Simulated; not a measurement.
# C2H6FSi radical: a spread of methods and bases

How do the results and run time of C2H6FSi radical respond when the settings are drawn wide?

Computed with an electronic-structure code, Gaussian basis. Level: the settings change from run to run.

### Step 1. The molecule

The geometry comes from an earlier relaxation with PBE0-D4 in a triple-zeta def2 set; it is a stationary point, not always the lowest conformer.

SMILES `C[Si](C)F`, 10 atoms, charge 0, spin multiplicity 2.

Atoms are counted from 1 here; the program's logs count them from 0.

Bond lengths: C1–Si2 1.868 Å, C1–H5 1.091 Å, C1–H6 1.095 Å, C1–H7 1.093 Å, Si2–C3 1.868 Å, Si2–F4 1.614 Å, C3–H8 1.093 Å, C3–H9 1.095 Å, C3–H10 1.091 Å. Angles: Si2–C1–H5 111.3°, Si2–C1–H6 109.9°, Si2–C1–H7 110.4°, H5–C1–H6 108.3°, H5–C1–H7 108.3°, H6–C1–H7 108.4°, C1–Si2–C3 112.3°, C1–Si2–F4 107.4°, C3–Si2–F4 107.4°, Si2–C3–H8 110.5°, Si2–C3–H9 110.0°, Si2–C3–H10 111.3°, H8–C3–H9 108.4°, H8–C3–H10 108.3°, H9–C3–H10 108.3°.

### Step 2. r2SCAN50/def2-mTZVP

This run has atoms shaken by 0.03 Å.

The input, in.yaml:

```yaml
crystal:
  periodic: [false, false, false]
  atoms:
    - {symbol: C, position_ang: [-0.746439, 1.240562, -0.645607]}
    - {symbol: Si, position_ang: [0.110118, -0.409803, -0.716122]}
    - {symbol: C, position_ang: [0.959250, -0.914452, 0.804235]}
    - {symbol: F, position_ang: [-1.051522, -1.541080, -0.958659]}
    - {symbol: H, position_ang: [-1.268263, 1.431308, -1.569607]}
    - {symbol: H, position_ang: [-1.497153, 1.219433, 0.206981]}
    - {symbol: H, position_ang: [0.031003, 2.033388, -0.477382]}
    - {symbol: H, position_ang: [1.750064, -0.183508, 0.993481]}
    - {symbol: H, position_ang: [0.295859, -0.873271, 1.631051]}
    - {symbol: H, position_ang: [1.457801, -1.907971, 0.745647]}
basis:
  gaussian: {orbitals: def2-mTZVP}
magnetization: {spin_polarized: true, initial_magnetization: 1}
hamiltonian: {xc: {name: r2SCAN50}}
output: {forces: true}
```

Run with:

```console
$ dft run in.yaml --threads 4 --pin off --events-out ev --progress --plain --max-ram 10444MiB
```

Standard output:

```text
Functional definition: r2SCAN50
  name "r2SCAN50"
  cite "Bursch, Neugebauer, Ehlert & Grimme, J. Chem. Phys. 156, 134105 (2022) doi:10.1063/5.0086040"
  cite "Furness, Kaplan, Ning, Perdew & Sun, J. Phys. Chem. Lett. 11, 8208 (2020) doi:10.1021/acs.jpclett.0c02405"
  cite "Furness, Kaplan, Ning, Perdew & Sun, J. Phys. Chem. Lett. 11, 9248 (2020) doi:10.1021/acs.jpclett.0c03077"
  parent r2scan
  parameter a = 0.5
  parameter k0 = 0.174
  parameter k1 = 0.065
  parameter a1 = 4.9479
  exchange = (1 - a)*r2scan_x(k0 = k0, k1 = k1, a1 = a1) + a*exact_x
  correlation = r2scan_c
895 factors; integrals over basis functions are off by at most 1.2e-3 eV
mean field evaluation 1: about -12758.3418 eV, gradient 3.9e1 eV
mean field evaluation 2: about -12760.5974 eV, gradient 3.2e1 eV
mean field evaluation 4: about -12764.6010 eV, gradient 1.4e0 eV
mean field evaluation 8: about -12764.6723 eV, gradient 3.1e-2 eV
mean field evaluation 16: about -12764.6723 eV, gradient 1.0e-4 eV
mean field -12764.67234653 eV, -469.0930565294 hartree, gradient 2.9e-5 eV, S^2 0.751844; 0 other end points of the search recorded, 0 dependent functions left out
the calculation of the forces begins
reference -12764.67235463 eV, -469.0930568271 hartree; 21, 20 occupied and 76, 77 virtual orbitals, 895 factors
Total energy: -12764.67235463 eV, -469.0930568271 hartree
Atom 0 at    -0.746439     1.240562    -0.645607 Å, force     0.215761     0.286802     1.446994 eV/Å
Atom 1 at     0.110118    -0.409803    -0.716122 Å, force    -1.213976    -0.884795    -1.113509 eV/Å
Atom 2 at     0.959250    -0.914452     0.804235 Å, force     1.800021    -0.332309     0.007307 eV/Å
Atom 3 at    -1.051522    -1.541080    -0.958659 Å, force     0.624058     0.726242     0.039929 eV/Å
Atom 4 at    -1.268263     1.431308    -1.569607 Å, force    -0.072463     0.163246    -0.045710 eV/Å
Atom 5 at    -1.497153     1.219433     0.206981 Å, force     1.024602     0.287554    -1.139446 eV/Å
Atom 6 at     0.031003     2.033388    -0.477382 Å, force    -1.105366    -0.692333    -0.112347 eV/Å
Atom 7 at     1.750064    -0.183508     0.993481 Å, force    -0.096584    -0.213001     0.098621 eV/Å
Atom 8 at     0.295859    -0.873271     1.631051 Å, force    -0.528764    -0.202753     0.771248 eV/Å
Atom 9 at     1.457801    -1.907971     0.745647 Å, force    -0.647288     0.861346     0.046913 eV/Å
Dipole moment:     0.259539     0.333652     0.200692 e Å
```

Run time: 2.7 s. Hardware: 4 threads of Arm Neoverse V2, shared host; peak memory 0.28 GiB.

Largest force 1.870 eV/Å, dipole 2.25 D, ⟨S²⟩ 0.752.

### Step 3. B3LYP/def2-TZVPD

The input, in.yaml:

```yaml
crystal:
  periodic: [false, false, false]
  atoms:
    - {symbol: C, position_ang: [-0.734500, 1.210047, -0.651410]}
    - {symbol: Si, position_ang: [0.086836, -0.464382, -0.754683]}
    - {symbol: C, position_ang: [0.992897, -0.908533, 0.817190]}
    - {symbol: F, position_ang: [-1.079285, -1.560671, -0.964502]}
    - {symbol: H, position_ang: [-1.285398, 1.438327, -1.565582]}
    - {symbol: H, position_ang: [-1.437082, 1.230466, 0.188762]}
    - {symbol: H, position_ang: [0.012161, 1.992598, -0.496419]}
    - {symbol: H, position_ang: [1.793803, -0.191281, 1.012095]}
    - {symbol: H, position_ang: [0.299988, -0.892843, 1.665460]}
    - {symbol: H, position_ang: [1.433679, -1.904929, 0.751988]}
basis:
  gaussian: {orbitals: def2-TZVPD}
magnetization: {spin_polarized: true, initial_magnetization: 1}
hamiltonian: {xc: {name: B3LYP}}
```

Same command.

Standard output:

```text
Functional definition: B3LYP
  name "B3LYP"
  cite "Stephens, Devlin, Chabalowski & Frisch, J. Phys. Chem. 98, 11623 (1994) doi:10.1021/j100096a001"
  cite "Becke, Phys. Rev. A 38, 3098 (1988) doi:10.1103/PhysRevA.38.3098"
  cite "Lee, Yang & Parr, Phys. Rev. B 37, 785 (1988) doi:10.1103/PhysRevB.37.785"
  cite "Vosko, Wilk & Nusair, Can. J. Phys. 58, 1200 (1980) doi:10.1139/p80-159"
  parameter a0 = 0.2
  parameter ax = 0.72
  parameter ac = 0.81
  exchange = (1 - a0 - ax)*slater_x + ax*b88_x + a0*exact_x
  correlation = (1 - ac)*vwn_rpa_c + ac*lyp_c
1140 factors; their error is unknown
mean field evaluation 1: about -12757.7097 eV, gradient 5.6e1 eV
mean field evaluation 2: about -12749.6597 eV, gradient 6.7e1 eV
mean field evaluation 4: about -12770.4866 eV, gradient 4.6e0 eV
mean field evaluation 8: about -12770.5563 eV, gradient 2.2e-2 eV
mean field evaluation 16: about -12770.5466 eV, gradient 7.2e-5 eV
mean field -12770.54663476 eV, -469.3089326400 hartree, gradient 2.2e-5 eV, S^2 0.751306; 0 other end points of the search recorded, 0 dependent functions left out
reference -12770.54692947 eV, -469.3089434704 hartree; 21, 20 occupied and 190, 191 virtual orbitals, 1140 factors
Total energy: -12770.54692947 eV, -469.3089434704 hartree
```

Wall time 3.7 s (4 threads of Arm Neoverse V2, shared host); peak memory 0.57 GiB.

⟨S²⟩ 0.751.

### Step 4. SVWN5/6-31++G**

This run has restricted open-shell orbitals.

Changes to in.yaml since step 3:

```diff
@@ -14,4 +14,5 @@
 basis:
-  gaussian: {orbitals: def2-TZVPD}
-magnetization: {spin_polarized: true, initial_magnetization: 1}
-hamiltonian: {xc: {name: B3LYP}}
+  gaussian: {orbitals: "6-31++G**"}
+magnetization: {spin_polarized: false, initial_magnetization: 1}
+hamiltonian: {xc: {name: SVWN5}}
+output: {forces: true}
```

Launched as before.

Standard output:

```text
Functional definition: SVWN5
  name "SVWN5"
  cite "Dirac, Proc. Camb. Phil. Soc. 26, 376 (1930) doi:10.1017/S0305004100016108"
  cite "Slater, Phys. Rev. 81, 385 (1951) doi:10.1103/PhysRev.81.385"
  cite "Vosko, Wilk & Nusair, Can. J. Phys. 58, 1200 (1980) doi:10.1139/p80-159"
  exchange = slater_x
  correlation = vwn5_c
1147 factors; their error is unknown
mean field evaluation 1: about -12677.8666 eV, gradient 9.2e1 eV
mean field evaluation 2: about -12647.6917 eV, gradient 1.3e2 eV
mean field evaluation 4: about -12697.5288 eV, gradient 7.8e0 eV
mean field evaluation 8: about -12697.5997 eV, gradient 2.2e-1 eV
mean field evaluation 16: about -12697.5998 eV, gradient 1.7e-5 eV
mean field -12697.59984000 eV, -466.6281873775 hartree, gradient 1.7e-5 eV, S^2 0.750000; 1 other end points of the search recorded, 0 dependent functions left out
the calculation of the forces begins
reference -12697.59990955 eV, -466.6281899336 hartree; 21, 20 occupied and 95, 96 virtual orbitals, 1147 factors
Total energy: -12697.59990955 eV, -466.6281899336 hartree
Atom 0 at    -0.734500     1.210047    -0.651410 Å, force     0.152481    -0.349870    -0.027467 eV/Å
Atom 1 at     0.086836    -0.464382    -0.754683 Å, force     0.653540     0.578498     0.066089 eV/Å
Atom 2 at     0.992897    -0.908533     0.817190 Å, force    -0.193654     0.074112    -0.321566 eV/Å
Atom 3 at    -1.079285    -1.560671    -0.964502 Å, force    -0.610063    -0.551861    -0.078848 eV/Å
Atom 4 at    -1.285398     1.438327    -1.565582 Å, force    -0.196348     0.079670    -0.331113 eV/Å
Atom 5 at    -1.437082     1.230466     0.188762 Å, force    -0.259476    -0.010642     0.314186 eV/Å
Atom 6 at     0.012161     1.992598    -0.496419 Å, force     0.279254     0.270541     0.048727 eV/Å
Atom 7 at     1.793803    -0.191281     1.012095 Å, force     0.287361     0.260970     0.053695 eV/Å
Atom 8 at     0.299988    -0.892843     1.665460 Å, force    -0.271963     0.006931     0.303525 eV/Å
Atom 9 at     1.433679    -1.904929     0.751988 Å, force     0.158868    -0.358351    -0.027226 eV/Å
Dipole moment:     0.175310     0.305896     0.235044 e Å
```

Run time: 1.1 s. Hardware: 4 threads of Arm Neoverse V2, shared host.

Largest force 0.875 eV/Å, dipole 2.04 D.

### Step 5. wB97X-V/def2-mTZVP

This run has charge -1, multiplicity 1, unrestricted orbitals.

Changes to in.yaml since step 4:

```diff
@@ -14,5 +14,6 @@
 basis:
-  gaussian: {orbitals: "6-31++G**"}
-magnetization: {spin_polarized: false, initial_magnetization: 1}
-hamiltonian: {xc: {name: SVWN5}}
+  gaussian: {orbitals: def2-mTZVP}
+total_charge: -1
+magnetization: {spin_polarized: true, initial_magnetization: 0}
+hamiltonian: {xc: {name: wB97X-V}}
 output: {forces: true}
```

The command is unchanged.

Standard output:

```text
Functional definition: wB97X-V
  name "wB97X-V"
  cite "Mardirossian & Head-Gordon, Phys. Chem. Chem. Phys. 16, 9904 (2014) doi:10.1039/C3CP54374A"
  cite "Becke, J. Chem. Phys. 107, 8554 (1997) doi:10.1063/1.475007"
  cite "Vydrov & Van Voorhis, J. Chem. Phys. 133, 244103 (2010) doi:10.1063/1.3521275"
  parameter omega = 0.3/bohr
  parameter cx = 0.167
  parameter cx1 = 0.603
  parameter cx2 = 1.194
  parameter css0 = 0.556
  parameter css1 = -0.257
  parameter cos0 = 1.219
  parameter cos1 = -1.850
  parameter b = 6.0
  parameter c = 0.01
  exchange = spin_sum(e_x_unif_sr(omega)*poly(b97_u_x, 1 - cx, cx1, cx2)) + cx*exact_x_sr(omega) + exact_x_lr(omega)
  correlation = spin_sum(e_c_pw_same_spin*poly(b97_u_same, css0, css1))
      + integral(e_c_pw_opposite_spin*poly(b97_u_opposite, cos0, cos1)) + vv10(b, c)
895 factors; integrals over basis functions are off by at most 1.2e-3 eV
284 factors; integrals over basis functions are off by at most 6.0e-6 eV
mean field evaluation 1: about -12763.5499 eV, gradient 2.4e1 eV
mean field evaluation 2: about -12765.0487 eV, gradient 1.6e1 eV
mean field evaluation 4: about -12766.2730 eV, gradient 1.4e0 eV
mean field evaluation 8: about -12766.3512 eV, gradient 2.4e-2 eV
mean field evaluation 16: about -12766.3513 eV, gradient 2.1e-4 eV
mean field -12766.35125712 eV, -469.1547553557 hartree, gradient 4.3e-5 eV, S^2 0.000000; 0 other end points of the search recorded, 0 dependent functions left out
the calculation of the forces begins
reference -12766.35125516 eV, -469.1547552835 hartree; 21, 21 occupied and 76, 76 virtual orbitals, 895 factors
Total energy: -12766.35125516 eV, -469.1547552835 hartree
Atom 0 at    -0.734500     1.210047    -0.651410 Å, force    -0.907859     0.228063     1.223836 eV/Å
Atom 1 at     0.086836    -0.464382    -0.754683 Å, force     4.195143     0.565623    -4.117167 eV/Å
Atom 2 at     0.992897    -0.908533     0.817190 Å, force    -0.816663     0.118411     1.302699 eV/Å
Atom 3 at    -1.079285    -1.560671    -0.964502 Å, force    -2.233064    -1.283172     0.774469 eV/Å
Atom 4 at    -1.285398     1.438327    -1.565582 Å, force     0.041329    -0.079726    -0.078515 eV/Å
Atom 5 at    -1.437082     1.230466     0.188762 Å, force    -0.495201     0.513183     0.309209 eV/Å
Atom 6 at     0.012161     1.992598    -0.496419 Å, force     0.117848     0.019178    -0.007233 eV/Å
Atom 7 at     1.793803    -0.191281     1.012095 Å, force     0.061894     0.085529    -0.055521 eV/Å
Atom 8 at     0.299988    -0.892843     1.665460 Å, force     0.039438    -0.141582     0.763940 eV/Å
Atom 9 at     1.433679    -1.904929     0.751988 Å, force    -0.002865    -0.025507    -0.115719 eV/Å
Dipole moment:    -0.327173     0.195390     0.666682 e Å
```

It took 6 s on 4 threads of Arm Neoverse V2, shared host; peak memory 0.37 GiB.

Largest force 5.905 eV/Å, ⟨S²⟩ 0.000.

### Step 6. B3LYP5/STO-3G

Options: charge -1, multiplicity 1.

Changes to in.yaml since step 5:

```diff
@@ -14,6 +14,5 @@
 basis:
-  gaussian: {orbitals: def2-mTZVP}
+  gaussian: {orbitals: STO-3G}
 total_charge: -1
-magnetization: {spin_polarized: true, initial_magnetization: 0}
-hamiltonian: {xc: {name: wB97X-V}}
+hamiltonian: {xc: {name: B3LYP5}}
 output: {forces: true}
```

Launched as before.

Standard output:

```text
Functional definition: B3LYP5
  name "B3LYP5"
  cite "Stephens, Devlin, Chabalowski & Frisch, J. Phys. Chem. 98, 11623 (1994) doi:10.1021/j100096a001"
  cite "Becke, Phys. Rev. A 38, 3098 (1988) doi:10.1103/PhysRevA.38.3098"
  cite "Lee, Yang & Parr, Phys. Rev. B 37, 785 (1988) doi:10.1103/PhysRevB.37.785"
  cite "Vosko, Wilk & Nusair, Can. J. Phys. 58, 1200 (1980) doi:10.1139/p80-159"
  parameter a0 = 0.2
  parameter ax = 0.72
  parameter ac = 0.81
  exchange = (1 - a0 - ax)*slater_x + ax*b88_x + a0*exact_x
  correlation = (1 - ac)*vwn5_c + ac*lyp_c
392 factors; integrals over basis functions are off by at most 1.8e-5 eV
mean field evaluation 1: about -12600.4138 eV, gradient 5.7e0 eV
mean field evaluation 2: about -12600.5418 eV, gradient 2.0e0 eV
mean field evaluation 4: about -12600.5543 eV, gradient 1.2e-1 eV
mean field evaluation 8: about -12600.5236 eV, gradient 1.6e-3 eV
mean field -12600.52357482 eV, -463.0607004331 hartree, gradient 1.8e-5 eV, S^2 0.000000; 0 other end points of the search recorded, 0 dependent functions left out
the calculation of the forces begins
reference -12600.52374007 eV, -463.0607065057 hartree; 21, 21 occupied and 9, 9 virtual orbitals, 392 factors
Total energy: -12600.52374007 eV, -463.0607065057 hartree
Atom 0 at    -0.734500     1.210047    -0.651410 Å, force    -1.318141     0.081915     2.177379 eV/Å
Atom 1 at     0.086836    -0.464382    -0.754683 Å, force     6.382768     0.486148    -6.804254 eV/Å
Atom 2 at     0.992897    -0.908533     0.817190 Å, force    -1.585524     0.410665     1.949156 eV/Å
Atom 3 at    -1.079285    -1.560671    -0.964502 Å, force    -3.381678    -1.954935     1.156914 eV/Å
Atom 4 at    -1.285398     1.438327    -1.565582 Å, force    -0.146427     0.062998    -0.178412 eV/Å
Atom 5 at    -1.437082     1.230466     0.188762 Å, force    -0.686249     1.105928     0.241138 eV/Å
Atom 6 at     0.012161     1.992598    -0.496419 Å, force     0.039910     0.230854     0.064898 eV/Å
Atom 7 at     1.793803    -0.191281     1.012095 Å, force     0.156528     0.088644     0.162464 eV/Å
Atom 8 at     0.299988    -0.892843     1.665460 Å, force     0.452990    -0.290082     1.209372 eV/Å
Atom 9 at     1.433679    -1.904929     0.751988 Å, force     0.085823    -0.222137     0.021344 eV/Å
Dipole moment:    -0.198910     0.034595     0.283962 e Å
```

Wall time 0.4 s (4 threads of Arm Neoverse V2, shared host).

Largest force 9.342 eV/Å.

### Step 7. RPBE/6-31G*

Options: a point charge of 0.50 e beside it, D3(BJ) with three-body dispersion, the search for lower states set to off.

Changes to in.yaml since step 6:

```diff
@@ -14,5 +14,5 @@
 basis:
-  gaussian: {orbitals: STO-3G}
-total_charge: -1
-hamiltonian: {xc: {name: B3LYP5}}
-output: {forces: true}
+  gaussian: {orbitals: "6-31G*", point_charges: [{charge: 0.50, position_ang: [4.587, 0.409, 0.344]}]}
+magnetization: {spin_polarized: true, initial_magnetization: 1}
+hamiltonian: {xc: {name: RPBE}, dispersion: d3bjatm}
+scf: {lower_state_search: off}
```

The command is unchanged.

Standard output:

```text
Functional definition: RPBE
  name "RPBE"
  cite "Hammer, Hansen & Nørskov, Phys. Rev. B 59, 7413 (1999) doi:10.1103/PhysRevB.59.7413"
  cite "Perdew, Burke & Ernzerhof, Phys. Rev. Lett. 77, 3865 (1996) doi:10.1103/PhysRevLett.77.3865"
  parameter kappa = 0.804
  parameter beta = 0.06672455060314922
  exchange = rpbe_x(kappa = kappa, mu = beta*pi^2/3)
  correlation = pbe_c(beta = beta)
these checks for a lower state are left out or cut short: stability, starts, cluster_reference, orbital_swaps, neighbouring_geometries, increment
932 factors; their error is unknown
mean field evaluation 1: about -12754.9960 eV, gradient 4.9e1 eV
mean field evaluation 2: about -12742.6648 eV, gradient 6.7e1 eV
mean field evaluation 4: about -12765.5366 eV, gradient 4.8e0 eV
mean field evaluation 8: about -12765.5425 eV, gradient 4.6e-2 eV
mean field evaluation 16: about -12765.5425 eV, gradient 1.1e-5 eV
mean field -12765.54253735 eV, -469.1250354519 hartree, gradient 3.2e-6 eV, S^2 0.751298; 0 other end points of the search recorded, 0 dependent functions left out
reference -12765.54256640 eV, -469.1250365198 hartree; 21, 20 occupied and 55, 56 virtual orbitals, 932 factors
Total energy: -12766.63109021 eV, -469.1650390318 hartree
Checks for a lower state left out: stability, starts, cluster_reference, orbital_swaps, neighbouring_geometries, increment
```

It took 0.45 s on 4 threads of Arm Neoverse V2, shared host.

⟨S²⟩ 0.751.

### Step 8. MP2/def2-TZVPD

Set apart from the defaults: multiplicity 4, correlated electrons set to all.

Changes to in.yaml since step 7:

```diff
@@ -14,5 +14,6 @@
 basis:
-  gaussian: {orbitals: "6-31G*", point_charges: [{charge: 0.50, position_ang: [4.587, 0.409, 0.344]}]}
-magnetization: {spin_polarized: true, initial_magnetization: 1}
-hamiltonian: {xc: {name: RPBE}, dispersion: d3bjatm}
-scf: {lower_state_search: off}
+  gaussian: {orbitals: def2-TZVPD}
+magnetization: {spin_polarized: true, initial_magnetization: 3}
+hamiltonian: {xc: {name: HF}}
+correlation: {method: mp2, electrons: all}
+output: {forces: true}
```

Launched as before.

Standard output:

```text
Functional definition: HF
  name "HF"
  cite "Fock, Z. Phys. 61, 126 (1930) doi:10.1007/BF01340294"
  parent pbe
  exchange = exact_x
  correlation = 0
1429 factors; integrals over basis functions are off by at most 9.9e-4 eV
mean field evaluation 1: about -12715.7355 eV, gradient 2.4e1 eV
mean field evaluation 2: about -12715.7403 eV, gradient 2.4e1 eV
mean field evaluation 4: about -12719.3907 eV, gradient 4.0e0 eV
mean field evaluation 8: about -12719.6276 eV, gradient 1.5e-1 eV
mean field evaluation 16: about -12719.6315 eV, gradient 3.5e-2 eV
mean field evaluation 32: about -12719.6636 eV, gradient 6.2e-2 eV
mean field evaluation 64: about -12719.4664 eV, gradient 1.5e0 eV
mean field evaluation 96: about -12719.6319 eV, gradient 3.9e-2 eV
mean field -12719.66390245 eV, -467.4390267173 hartree, gradient 2.7e-6 eV, S^2 3.775220; 10 other end points of the search recorded, 0 dependent functions left out
reference -12719.66390245 eV, -467.4390267173 hartree; 22, 19 occupied and 189, 192 virtual orbitals, 1429 factors
second order -22.95031636 eV of doubles, -0.00000000 eV of singles
the calculation of the forces begins
Total energy: -12742.61421882 eV, -468.2824352874 hartree
Atom 0 at    -0.734500     1.210047    -0.651410 Å, force    -1.027651     2.937759     1.608927 eV/Å
Atom 1 at     0.086836    -0.464382    -0.754683 Å, force    -0.513450    -1.855778    -2.690224 eV/Å
Atom 2 at     0.992897    -0.908533     0.817190 Å, force     1.264531    -0.014518     3.817039 eV/Å
Atom 3 at    -1.079285    -1.560671    -0.964502 Å, force     0.505742     0.548961     0.214786 eV/Å
Atom 4 at    -1.285398     1.438327    -1.565582 Å, force    -0.169672    -0.879674    -1.338369 eV/Å
Atom 5 at    -1.437082     1.230466     0.188762 Å, force     0.186505    -0.400546     0.271873 eV/Å
Atom 6 at     0.012161     1.992598    -0.496419 Å, force     0.486668    -0.390908     0.190426 eV/Å
Atom 7 at     1.793803    -0.191281     1.012095 Å, force    -0.312147     0.409218    -0.476096 eV/Å
Atom 8 at     0.299988    -0.892843     1.665460 Å, force    -0.203487     0.295300    -0.453891 eV/Å
Atom 9 at     1.433679    -1.904929     0.751988 Å, force    -0.217039    -0.649815    -1.144472 eV/Å
Dipole moment:     0.136381    -0.382795    -0.168766 e Å
```

Wall time 27 s (4 threads of Arm Neoverse V2, shared host); peak memory 0.96 GiB.

Largest force 4.021 eV/Å, dipole 2.11 D, ⟨S²⟩ 3.775.

[end of part 1 of 2]
